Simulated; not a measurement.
# HfO2: response to strain

Aim: deform HfO2 (equal xx and yy strain of +2 %) and compute stress, forces and field gradients with LAPW, PAW and all-electron datasets made for the crystal.

Program: an electronic-structure code. Level of theory: DFT LDA, scalar-relativistic. These are calculated values, not measurements.

## (1) Starting point

It takes space group Fm-3m (No. 225, cubic). The conventional cell has a = 5.115 Å, b = 5.115 Å, c = 5.115 Å, α = 90.00°, β = 90.00°, γ = 90.00°. Hf (site symmetry m-3m) has 8 O at 2.21 Å as nearest neighbours. Around O (site symmetry -43m) lie 4 Hf at 2.21 Å.

Structure file:

```cif
data_structure
_symmetry_space_group_name_H-M 'P 1'
_symmetry_Int_Tables_number 1
_cell_length_a 3.6169
_cell_length_b 3.6169
_cell_length_c 3.6169
_cell_angle_alpha 60.000
_cell_angle_beta 60.000
_cell_angle_gamma 60.000
_cell_volume 33.46
loop_
_atom_site_label
_atom_site_type_symbol
_atom_site_fract_x
_atom_site_fract_y
_atom_site_fract_z
_atom_site_occupancy
Hf1 Hf 0.00000 0.00000 0.00000 1
O1 O 0.25000 0.25000 0.25000 1
O2 O 0.75000 0.75000 0.75000 1
```

Atoms are numbered in the order of the input: Hf1, O2, O3.

## (2) The deformed structure

Space group Fm-3m before, I4/mmm after.

## (3) All-electron LAPW

Contents of input.yaml:

```yaml
crystal:
  lattice:
    - [0.0, 2.60865, 2.5575]
    - [2.60865, 0.0, 2.5575]
    - [2.60865, 2.60865, 0.0]
  atoms:
    - { symbol: Hf, position: [0.0, 0.0, 0.0] }
    - { symbol: O, position: [0.25, 0.25, 0.25] }
    - { symbol: O, position: [0.75, 0.75, 0.75] }
kpoints:
  mp_grid: { grid: [9, 9, 9] }
  band_path:
    path:
      - [0.0, 0.0, 0.0]
      - [0.0, 0.5, 0.5]
      - [0.25, 0.75, 0.5]
      - [0.0, 0.5, 0.0]
      - [0.0, 0.0, 0.0]
      - [0.5, 0.5, 0.0]
      - [0.38005, 0.61995, 0.0]
      - [-0.38005, 0.38005, 0.0]
      - [0.0, 0.0, 0.0]
    npoints: 5
scf:
  occupations: { method: fermi_dirac, width: 0.01 }
hamiltonian:
  xc: lda
  pseudopotentials: { kind: all_electron, lapw: { basis_error: 0.001 } }
output:
  forces: true
  stress: true
  eigenvalues: true
```

Started as:

```console
dft run input.yaml --threads 1 --pin off --max-ram 6144MiB --backend cpu --events-out ev --progress --plain --runs-dir out
```

Output, cut to the lines that bear on the results:

```text
LAPW: plane waves up to 9.719 Å⁻¹, error target 1.0e-3 eV per atom; small_component_spin mean_spin; O in spheres of 0.966 Å, 8 of its electrons in bands, Dirac shells []; Hf in spheres of 1.278 Å, 42 of its electrons in bands, Dirac shells []
[...]
Pseudopotentials: kind: all_electron
Pseudopotential: Hf, LAPW, valence charge 42, Koelling and Harmon's equation, gaussian nucleus
Pseudopotential: O, LAPW, valence charge 8, Koelling and Harmon's equation, gaussian nucleus
Functional definition: SPW92
[...]
Crystal: 3 atoms, lattice volume = 34.808 Å³
Basis set: ecut = 359.8509325648983 eV, 535 PW (Γ), exchange–correlation at level 2
Bands: 35, of which v1, the nominal top of the filled ones, is band 29 counted from 1 (28 counted from 0)
Symmetry: 16 space group operations
Space group: I4/mmm (ITA 139), of the structure as read, at distance tolerance 3.3e-5 Å
k-points: 75 of 729
[...]
SCF iter   1: F=—  HF=-414087.934745 eV  |F-HF|=—  |Δ(HF+E_count)|=         —  Δρ=1.34e-1  dr2=7.51e0  ethr=1.30e-2  ⟨swp⟩=2.0  Hψ=16297  notcnv=0
[...]
the basis was enlarged: its passes take 205.8 KiB over the memory plan, 1 of 1 planned eigensolver slots
[...]
SCF iter   9: F=-414083.732085 eV  HF=-414083.732085 eV  |F-HF|=3.29e-8  |Δ(HF+E_count)|=   3.00e-7  Δρ=7.28e-6  dr2=2.53e-8  ethr=1.51e-9  ⟨swp⟩=2.0  Hψ=7875  notcnv=0
[...]
NSCF: frozen V_eff on 41 k-points
SCF converged after 9 iterations
Free energy (F): -414083.732085 eV
[...]
E sigma→0 (E₀):  -414083.732085 eV
Fermi energy:    16.350625 eV
[...]
--- Forces (eV/Å), atoms counted from 1 ---
  atom   1  Hf     0.00000000     0.00000000     0.00000000
  atom   2  O     -0.00000000     0.00000000     0.00000000
  atom   3  O      0.00000000    -0.00000000     0.00000000
[...]
--- Stress (GPa, compression-positive) ---
      -26.862568       0.000000       0.000000
        0.000000     -26.862568       0.000000
        0.000000       0.000000     -18.486681
  P = ⅓ Tr σ = -24.0706 GPa (-240.706 kbar)
--- Band table (eV; the first three rows and the last of 75) ---
[...]
```

It took 31 s on 1 thread of Arm Neoverse V2, shared host; peak memory 0.5 GiB.

This run gives: pressure -24.07 GPa; gap 3.26 eV.

## (4) PAW with frozen cores

Contents of input.yaml:

```yaml
crystal:
  lattice:
    - [0.0, 2.60865, 2.5575]
    - [2.60865, 0.0, 2.5575]
    - [2.60865, 2.60865, 0.0]
  atoms:
    - { symbol: Hf, position: [0.0, 0.0, 0.0] }
    - { symbol: O, position: [0.25, 0.25, 0.25] }
    - { symbol: O, position: [0.75, 0.75, 0.75] }
kpoints:
  mp_grid: { grid: [9, 9, 9] }
scf:
  occupations: { method: fermi_dirac, width: 0.01 }
hamiltonian:
  xc: lda
  pseudopotentials: { kind: paw }
output:
  forces: true
  stress: true
  eigenvalues: true
  efg: { contact_densities: true }
```

Started as:

```console
dft run input.yaml --threads 1 --pin off --max-ram 6144MiB --backend cpu --events-out ev --progress --plain --runs-dir out
```

Output, cut to the lines that bear on the results:

```text
Hf: output.efg is read without spin–orbit coupling, which moves field gradients at and beside such atoms by some per cent and up to a factor of two; PAW files take it under magnetization.noncollinear and magnetization.spin_orbit
[...]
Pseudopotentials: kind: paw
Pseudopotential: Hf, paw, valence charge 26, recommended cutoff 420 eV (normal)
Pseudopotential: O, paw, valence charge 6, recommended cutoff 420 eV (normal)
Functional definition: SPW92
[...]
Crystal: 3 atoms, lattice volume = 34.808 Å³
Basis set: ecut = 420 eV, 661 PW (Γ)
Bands: 23, of which v1, the nominal top of the filled ones, is band 19 counted from 1 (18 counted from 0)
Symmetry: 16 space group operations
Space group: I4/mmm (ITA 139), of the structure as read, at distance tolerance 3.3e-5 Å
k-points: 75 of 729
[...]
  atom   2  O      0.00000000     0.00000000     0.00000000
  atom   3  O      0.00000000     0.00000000     0.00000000
[...]
--- Stress (GPa, compression-positive) ---
      -26.922579       0.000000       0.000000
        0.000000     -26.922579       0.000000
        0.000000       0.000000     -18.539622
  P = ⅓ Tr σ = -24.1283 GPa (-241.283 kbar)
--- PAW observables at the nuclei: V_zz in 10²¹ V/m², potentials from the cell's mean, atoms counted from 1 ---
  atom   1  Hf V_zz =    +2.227958   η = 0.0000   by run symmetry: allowed
            electrostatic potential = -14179.122093 V   contact ρ = 7500150.197995 e/Å³
  atom   2  O  V_zz =    -0.692685   η = 0.0000   by run symmetry: allowed
            electrostatic potential = -629.924959 V   contact ρ = 2124.419055 e/Å³
  atom   3  O  V_zz =    -0.692685   η = 0.0000   by run symmetry: allowed
            electrostatic potential = -629.924959 V   contact ρ = 2124.419055 e/Å³
--- Band table (eV; the first three rows and the last of 75) ---
[... band rows left out ...]
[...]
```

Wall time 4.2 s (1 thread of Arm Neoverse V2, shared host); peak memory 0.4 GiB.

Read from it: pressure -24.13 GPa; gap on the k mesh 3.36 eV (an odd mesh misses the zone boundary); Vzz Hf1 2.23 (η = 0.00), O2 -0.69 (η = 0.00) (10²¹ V/m²).

## (5) All-electron PAW on datasets made for the crystal

input.yaml, as its differences from that of step 4:

```diff
@@ -15,3 +15,3 @@
   xc: lda
-  pseudopotentials: { kind: paw }
+  pseudopotentials: { kind: all_electron, datasets: crystal }
 output:
```

Started as:

```console
dft run input.yaml --threads 1 --pin off --max-ram 6144MiB --backend cpu --events-out ev --progress --plain --runs-dir out
```

Output:

```text
hamiltonian.pseudopotentials.datasets: crystal makes datasets for this crystal and solves the spheres of its atoms anew in each pass: cutoff 440.0 eV, the density's 1760.0 eV; for an error of 0.50 meV an atom under PBE, 1.5 meV for the cell; an energy difference from a run of another recipe may be off by several times the error for the cell, under r2SCAN by more, where some 0.1 meV an atom stays at smaller errors; O in spheres of 0.942 Å, 6 of its electrons in bands; Hf in spheres of 1.296 Å, 26 of its electrons in bands
Hf: output.efg is read without spin–orbit coupling, which moves field gradients at and beside such atoms by some per cent and up to a factor of two; PAW files take it under magnetization.noncollinear and magnetization.spin_orbit
Engine: dft
Pseudopotentials: kind: all_electron
Pseudopotential: Hf, paw, valence charge 26, recommended cutoff 440 eV (normal), Koelling and Harmon's equation, gaussian nucleus
Pseudopotential: O, paw, valence charge 6, recommended cutoff 440 eV (normal), Koelling and Harmon's equation, gaussian nucleus
Functional definition: SPW92
  exchange = slater_x
  correlation = pw_c
Crystal: 3 atoms, lattice volume = 34.808 Å³
Basis set: ecut = 440 eV, 725 PW (Γ)
Bands: 23, of which v1, the nominal top of the filled ones, is band 19 counted from 1 (18 counted from 0)
Symmetry: 16 space group operations
Space group: I4/mmm (ITA 139), of the structure as read, at distance tolerance 3.3e-5 Å
k-points: 75 of 729
Non-local potential: Hf, projectors of the file, l = 0: 2, l = 1: 2, l = 2: 1, l = 3: 2
Non-local potential: O, projectors of the file, l = 0: 1, l = 1: 2
PAW form: soft (Blöchl's): semilocal exchange-correlation on the pseudo side does not see the compensation charge
PAW one-centre angular grid: Hf, 590 points (default); XC on its mesh's 1805 points in the sphere
PAW one-centre angular grid: O, 110 points (default); XC on its mesh's 1925 points in the sphere
Initial density: superposition of atomic densities (neutral atoms: chi_scale 0, normalization atom)
Initial wavefunctions: pseudopotential atomic-orbital guess
Functional: x = slater, c = lda
iter 1 solved again at ethr=3.62e-2 eV; its pass at ethr=1.00e-1 eV (dr2=1.38e1 eV) is discarded
SCF iter   1: F=—  HF=-414087.586304 eV  |F-HF|=—  |Δ(HF+E_count)|=         —  Δρ=1.89e-1  dr2=1.35e1  ethr=3.62e-2  ⟨swp⟩=2.0  Hψ=8220  notcnv=0
preconditioner: auto → none  [insulator: Δε(μ)=6.537 eV  Ē_g=18.206 eV  σ=0.010 eV  W_gap=1.00  n_scr=14 (ndim 8)  ℏωp=37.8 eV  f_vac=0.001  D(μ)=0.00/eV (n_scr^D=0)  ε∞_Penn≈5.3]
SCF iter   2: F=—  HF=-414085.314187 eV  |F-HF|=—  |Δ(HF+E_count)|=    2.27e0  Δρ=1.63e-1  dr2=6.43e0  ethr=3.56e-2  ⟨swp⟩=4.1  Hψ=4662  notcnv=0
iter 3 solved again at ethr=6.41e-4 eV; its pass at ethr=1.69e-2 eV (dr2=2.44e-1 eV) is discarded
SCF iter   3: F=—  HF=-414083.804053 eV  |F-HF|=—  |Δ(HF+E_count)|=    1.51e0  Δρ=2.61e-2  dr2=2.45e-1  ethr=6.41e-4  ⟨swp⟩=2.2  Hψ=7859  notcnv=0  defer=1
SCF iter   4: F=—  HF=-414083.753419 eV  |F-HF|=—  |Δ(HF+E_count)|=   5.06e-2  Δρ=1.17e-2  dr2=5.10e-2  ethr=6.41e-4  ⟨swp⟩=3.4  Hψ=4421  notcnv=0  defer=1
SCF iter   5: F=—  HF=-414083.734550 eV  |F-HF|=—  |Δ(HF+E_count)|=   1.89e-2  Δρ=4.53e-3  dr2=1.01e-2  ethr=1.34e-4  ⟨swp⟩=3.2  Hψ=4587  notcnv=0
SCF iter   6: F=—  HF=-414083.734308 eV  |F-HF|=—  |Δ(HF+E_count)|=   2.42e-4  Δρ=3.10e-3  dr2=4.83e-3  ethr=2.67e-5  ⟨swp⟩=4.0  Hψ=4671  notcnv=0
SCF iter   7: F=—  HF=-414083.733025 eV  |F-HF|=—  |Δ(HF+E_count)|=   1.28e-3  Δρ=8.84e-4  dr2=4.07e-4  ethr=1.27e-5  ⟨swp⟩=3.7  Hψ=4975  notcnv=0  defer=3
SCF iter   8: F=—  HF=-414083.732904 eV  |F-HF|=—  |Δ(HF+E_count)|=   1.21e-4  Δρ=5.84e-5  dr2=1.35e-6  ethr=1.07e-6  ⟨swp⟩=3.1  Hψ=3812  notcnv=0  defer=2
SCF iter   9: F=—  HF=-414083.732907 eV  |F-HF|=—  |Δ(HF+E_count)|=   3.53e-6  Δρ=3.16e-5  dr2=4.28e-7  ethr=3.55e-9  ⟨swp⟩=4.3  Hψ=4253  notcnv=0  defer=2
SCF iter  10: F=-414083.732907 eV  HF=-414083.732907 eV  |F-HF|=6.83e-8  |Δ(HF+E_count)|=   1.06e-7  Δρ=1.10e-5  dr2=5.92e-8  ethr=1.13e-9  ⟨swp⟩=3.0  Hψ=3272  notcnv=0  defer=1
SCF 1 converged in 10 iterations: F = -414083.732907 eV  dr2 = 5.92e-8
  Residual-converged pass: ⟨swp⟩=3.9  Hψ=4140  notcnv=0  max |occ|·‖R‖ = 6.4e-6 eV (tolerance 6.5e-6 eV)  dr2=5.68e-8  dr2_onsite=5.62e-8  max |Δocc| = 0.0e0
SCF converged after 10 iterations
Free energy (F): -414083.732907 eV
Harris-Foulkes:  -414083.732907 eV  (|F-HF|=6.83e-8)
Internal energy: -414083.732907 eV  (E = F + TS)
E sigma→0 (E₀):  -414083.732907 eV
Past the cutoff: the bands carry plane waves up to 1.75 times it, of which those up to 1.5 times it add -0.000220 eV an atom, each by itself; the spheres take 0.000146 eV an atom off the energy for waves past 1.75 times it
By the cutoff:   a pressure is off by up to 0.006 GPa (1.2 times the spheres' own share and the shells' term, over an atom's volume, and 0.004 GPa: a bound that held against runs at twice the plane waves)
Past the cutoffs: a stress includes 0.0010 GPa for waves and charges beyond them, in addition to the slope of what the spheres take
In the spheres:  the bands' charges fall short by 9.5e-7 e at most (sound up to 1e-3)
Fermi energy:    16.350644 eV
--- Per-component energies (eV) ---
  The terms above E_closure are by the made datasets' own strengths, without shells solved beside the bands.
--- Forces (eV/Å), atoms counted from 1 ---
  atom   1  Hf    -0.00000000     0.00000000    -0.00000000
  atom   2  O      0.00000000     0.00000000     0.00000000
  atom   3  O      0.00000000     0.00000000     0.00000000
  max |Σ_I F_I| component: 3.47e-18 eV/Å
--- Stress (GPa, compression-positive) ---
      -26.862245       0.000000       0.000000
        0.000000     -26.862245       0.000000
        0.000000       0.000000     -18.486406
  P = ⅓ Tr σ = -24.0703 GPa (-240.703 kbar)
--- PAW observables at the nuclei: V_zz in 10²¹ V/m², potentials from the cell's mean, atoms counted from 1 ---
  atom   1  Hf V_zz =    +2.219397   η = 0.0000   by run symmetry: allowed
            electrostatic potential = -14173.120892 V   contact ρ = 7496497.463402 e/Å³
  atom   2  O  V_zz =    -0.683296   η = 0.0000   by run symmetry: allowed
            electrostatic potential = -627.898324 V   contact ρ = 2124.939642 e/Å³
  atom   3  O  V_zz =    -0.683296   η = 0.0000   by run symmetry: allowed
            electrostatic potential = -627.898324 V   contact ρ = 2124.939642 e/Å³
--- Band table (eV; the first three rows and the last of 75) ---
  k-point 0: bands = ["-46.6815", "-15.2104", "-15.1966", "-15.1966", "-3.5326", "-0.8577", "3.3149", "3.3170", "3.3170", "3.3704", "3.3704", "3.3706", "3.5643", "9.5257", "9.5485", "9.5485", "13.9145", "13.9145", "14.1662", "18.0283"]
  k-point 1: bands = ["-46.6804", "-15.2430", "-15.2085", "-15.2015", "-3.3880", "-0.9603", "3.3169", "3.3189", "3.3196", "3.3669", "3.3672", "3.3706", "3.5325", "9.6491", "9.6590", "9.8514", "13.5750", "13.6980", "13.9025", "18.2550"]
  k-point 2: bands = ["-46.6775", "-15.3419", "-15.2201", "-15.2140", "-3.0199", "-1.1978", "3.3216", "3.3233", "3.3275", "3.3591", "3.3597", "3.3708", "3.4689", "9.9409", "9.9519", "10.6102", "12.8153", "13.2679", "13.4147", "18.6612"]
  k-point 74: bands = ["-46.6681", "-15.5393", "-15.3159", "-15.2937", "-1.9304", "-1.6133", "3.3341", "3.3360", "3.3465", "3.3490", "3.3508", "3.3534", "3.3814", "8.5230", "11.0728", "11.2415", "12.9082", "13.0979", "14.6725", "18.1470"]
```

Wall time 15 s (1 thread of Arm Neoverse V2, shared host); peak memory 0.64 GiB.

Read from it: pressure -24.07 GPa; gap on the k mesh 3.36 eV (an odd mesh misses the zone boundary); Vzz Hf1 2.22 (η = 0.00), O2 -0.68 (η = 0.00) (10²¹ V/m²).

## (6) Stress and forces compared

Stress (GPa, compression positive):

```
          method      xx      yy      zz    yz    xz    xy
            LAPW  -26.86  -26.86  -18.49  0.00  0.00  0.00
             PAW  -26.92  -26.92  -18.54  0.00  0.00  0.00
crystal datasets  -26.86  -26.86  -18.49  0.00  0.00  0.00
```

| method | pressure (GPa) | gap on the k mesh (eV) | Vzz Hf1 (10²¹ V/m²) | Vzz O2 (10²¹ V/m²) | SCF cycles, all passes |
| --- | --- | --- | --- | --- | --- |
| LAPW | -24.07 | 3.36 | – | – | 9 |
| PAW | -24.13 | 3.36 | 2.23 | -0.69 | 7 |
| crystal datasets | -24.07 | 3.36 | 2.22 | -0.68 | 10 |

## (7) Outcome

| quantity | value |
| --- | --- |
| pressure | LAPW -24.07, PAW -24.13, crystal datasets -24.07 GPa |
| largest shear or deviatoric stress (LAPW) | 5.58 GPa |

What this shows: The largest part of the stress beyond the pressure is 5.58 GPa in size, in the zz component; the atoms are carried along and not relaxed. No run of the undeformed cell stands beside it, so the pressure holds what the given cell had before the change. PAW: stress within 0.06 GPa of LAPW. Crystal datasets: stress within 0.01 GPa of LAPW. Spin-orbit coupling is left out, though the cell holds Hf; in elements this heavy it can shift bands and gaps by tenths of an eV.

These are semilocal Kohn-Sham gaps, which aren't the measured quantity. Such gaps usually fall short of the measured ones.
